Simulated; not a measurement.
**Molecular dynamics of Na5Si2Bi2B2O14**

Input file:

```yaml
crystal:
  lattice:
    - [5.375274, 0.0, 0.0]
    - [0.0, 7.018334, 0.0]
    - [-0.082685, 0.0, 9.300861]
  atoms:
    - { symbol: Na, position: [0.241514, 0.25, 0.923619] }
    - { symbol: Na, position: [0.749812, 0.492478, 0.753946] }
    - { symbol: Na, position: [0.250188, 0.507522, 0.246054] }
    - { symbol: Na, position: [0.250188, 0.992478, 0.246054] }
    - { symbol: Na, position: [0.758486, 0.75, 0.076381] }
    - { symbol: Si, position: [0.295906, 0.25, 0.585696] }
    - { symbol: Si, position: [0.704094, 0.75, 0.414304] }
    - { symbol: B, position: [0.264849, 0.75, 0.943758] }
    - { symbol: B, position: [0.735151, 0.25, 0.056242] }
    - { symbol: Bi, position: [0.221154, 0.75, 0.653783] }
    - { symbol: Bi, position: [0.778846, 0.25, 0.346217] }
    - { symbol: O, position: [0.709482, 0.25, 0.912711] }
    - { symbol: O, position: [0.033109, 0.75, 0.870781] }
    - { symbol: O, position: [0.475474, 0.75, 0.851433] }
    - { symbol: O, position: [0.202963, 0.068765, 0.685066] }
    - { symbol: O, position: [0.202963, 0.431235, 0.685066] }
    - { symbol: O, position: [0.602907, 0.25, 0.573819] }
    - { symbol: O, position: [0.817419, 0.75, 0.579507] }
    - { symbol: O, position: [0.182581, 0.25, 0.420493] }
    - { symbol: O, position: [0.397093, 0.75, 0.426181] }
    - { symbol: O, position: [0.797037, 0.568765, 0.314934] }
    - { symbol: O, position: [0.797037, 0.931235, 0.314934] }
    - { symbol: O, position: [0.524526, 0.25, 0.148567] }
    - { symbol: O, position: [0.966891, 0.25, 0.129219] }
    - { symbol: O, position: [0.290518, 0.75, 0.087289] }
basis:
  ecutwfc: 420.0
kpoints:
  mp_grid: { grid: [2, 1, 1] }
hamiltonian:
  xc: pbe
scf:
  occupations: { method: fermi_dirac, width: 0.05 }
  lower_state_search: "off"
md:
  timestep: 1
  n_steps: 320
  ensemble: nve
  temperature: 1000.0
  initial_velocities: maxwell_boltzmann
  seed: 981481
```

Launched with:

```bash
$ dft run input.yaml --threads 1 --pin off --max-ram 3072MiB --backend cpu --events-out ev --progress --plain --runs-dir out
```

It starts from an unrelaxed structure (largest force component 1.12 eV/Å).

Output, in part (step lines):

```
md step     0: t =     0.00 fs  T =  1000.0 K  F+E_penalty+E_count = -41765.39798330 eV  E_kin = 3.102240 eV  conserved = -41762.29574332 eV  (15 SCF iters)
md step     1: t =     1.00 fs  T =   997.2 K  F+E_penalty+E_count = -41765.38928068 eV  E_kin = 3.093664 eV  conserved = -41762.29561671 eV  (11 SCF iters)
md step     2: t =     2.00 fs  T =   982.9 K  F+E_penalty+E_count = -41765.34439061 eV  E_kin = 3.049163 eV  conserved = -41762.29522800 eV  (11 SCF iters)
md step     3: t =     3.00 fs  T =   959.0 K  F+E_penalty+E_count = -41765.26955933 eV  E_kin = 2.974899 eV  conserved = -41762.29466051 eV  (11 SCF iters)
md step     4: t =     4.00 fs  T =   928.3 K  F+E_penalty+E_count = -41765.17383349 eV  E_kin = 2.879786 eV  conserved = -41762.29404731 eV  (11 SCF iters)
md step     5: t =     5.00 fs  T =   894.0 K  F+E_penalty+E_count = -41765.06699859 eV  E_kin = 2.773467 eV  conserved = -41762.29353204 eV  (6 SCF iters)
md step     6: t =     6.00 fs  T =   858.8 K  F+E_penalty+E_count = -41764.95736973 eV  E_kin = 2.664152 eV  conserved = -41762.29321814 eV  (5 SCF iters)
md step     7: t =     7.00 fs  T =   824.3 K  F+E_penalty+E_count = -41764.85020186 eV  E_kin = 2.557072 eV  conserved = -41762.29313003 eV  (5 SCF iters)
[... lines left out ...]
md step   320: t =   320.00 fs  T =   559.8 K  F+E_penalty+E_count = -41764.03006016 eV  E_kin = 1.736675 eV  conserved = -41762.29338525 eV  (11 SCF iters)
```

The steps, from the saved trajectory:

| time (fs) | T (K) | potential energy less start (eV) | conserved less start (meV/atom) |
| --- | --- | --- | --- |
| 0.0 | 1000 | 0.000 | 0.00 |
| 10.0 | 727 | 0.848 | 0.09 |
| 20.0 | 564 | 1.356 | 0.12 |
| 30.0 | 562 | 1.363 | 0.11 |
| 40.0 | 525 | 1.478 | 0.13 |
| 50.0 | 648 | 1.094 | 0.05 |
| 60.0 | 585 | 1.289 | 0.08 |
| 70.0 | 593 | 1.264 | 0.08 |
| 80.0 | 621 | 1.178 | 0.08 |
| 90.0 | 481 | 1.613 | 0.14 |
| 100.0 | 522 | 1.486 | 0.10 |
| 110.0 | 650 | 1.089 | 0.07 |
| 120.0 | 651 | 1.086 | 0.08 |
| 130.0 | 683 | 0.985 | 0.07 |
| 140.0 | 639 | 1.123 | 0.12 |
| 150.0 | 526 | 1.475 | 0.15 |
| 160.0 | 616 | 1.195 | 0.07 |
| 170.0 | 607 | 1.220 | 0.06 |
| 180.0 | 563 | 1.359 | 0.07 |
| 190.0 | 600 | 1.242 | 0.08 |
| 200.0 | 518 | 1.500 | 0.14 |
| 210.0 | 534 | 1.449 | 0.11 |
| 220.0 | 682 | 0.987 | 0.01 |
| 230.0 | 606 | 1.224 | 0.05 |
| 240.0 | 574 | 1.325 | 0.10 |
| 250.0 | 538 | 1.438 | 0.15 |
| 260.0 | 592 | 1.268 | 0.12 |
| 270.0 | 620 | 1.179 | 0.08 |
| 280.0 | 641 | 1.116 | 0.04 |
| 290.0 | 600 | 1.242 | 0.09 |
| 300.0 | 621 | 1.179 | 0.11 |
| 310.0 | 633 | 1.140 | 0.11 |
| 320.0 | 560 | 1.368 | 0.09 |

All steps were run. The conserved energy stayed within 0.17 meV per atom of its start (net change 0.094 meV per atom), so the integration is sound. A run of 0.32 ps of so small a system gives no equilibrium averages. Limits of this set-up: coarse k mesh, odd electron count without spin.

Mean squared displacements from the first frame to the last, about the centre of mass: Na 0.27 Å², Si 0.01 Å², B 0.05 Å², Bi 0.01 Å², O 0.09 Å².

Last frame:

```xyz
25
Lattice="5.3753 0.0000 0.0000 0.0000 7.0183 0.0000 -0.0827 0.0000 9.3009" Properties=species:S:1:pos:R:3
Na 1.623 1.181 8.389
Na 3.882 3.206 6.689
Na 1.468 3.680 2.352
Na 1.619 7.202 2.384
Na 4.063 5.614 0.113
Si 1.484 1.752 5.399
Si 3.793 5.243 3.902
B 1.408 5.074 8.748
B 3.823 1.857 0.730
Bi 1.035 5.315 6.099
Bi 4.189 1.784 3.298
O 3.729 2.014 8.752
O 0.224 4.784 7.984
O 2.554 5.097 7.816
O 0.885 0.430 6.233
O 1.307 3.020 6.401
O 3.200 1.678 5.112
O 4.467 4.809 5.353
O 0.872 1.850 3.876
O 2.064 5.373 4.172
O 4.044 4.051 2.838
O 4.292 6.564 3.145
O 2.683 1.716 1.462
O 5.083 1.474 1.273
O 1.542 5.480 0.696
```

Run time: 12 min on 1 thread of AMD EPYC 9R14 (Zen 4) (shared host), peak memory 0.74 GiB.
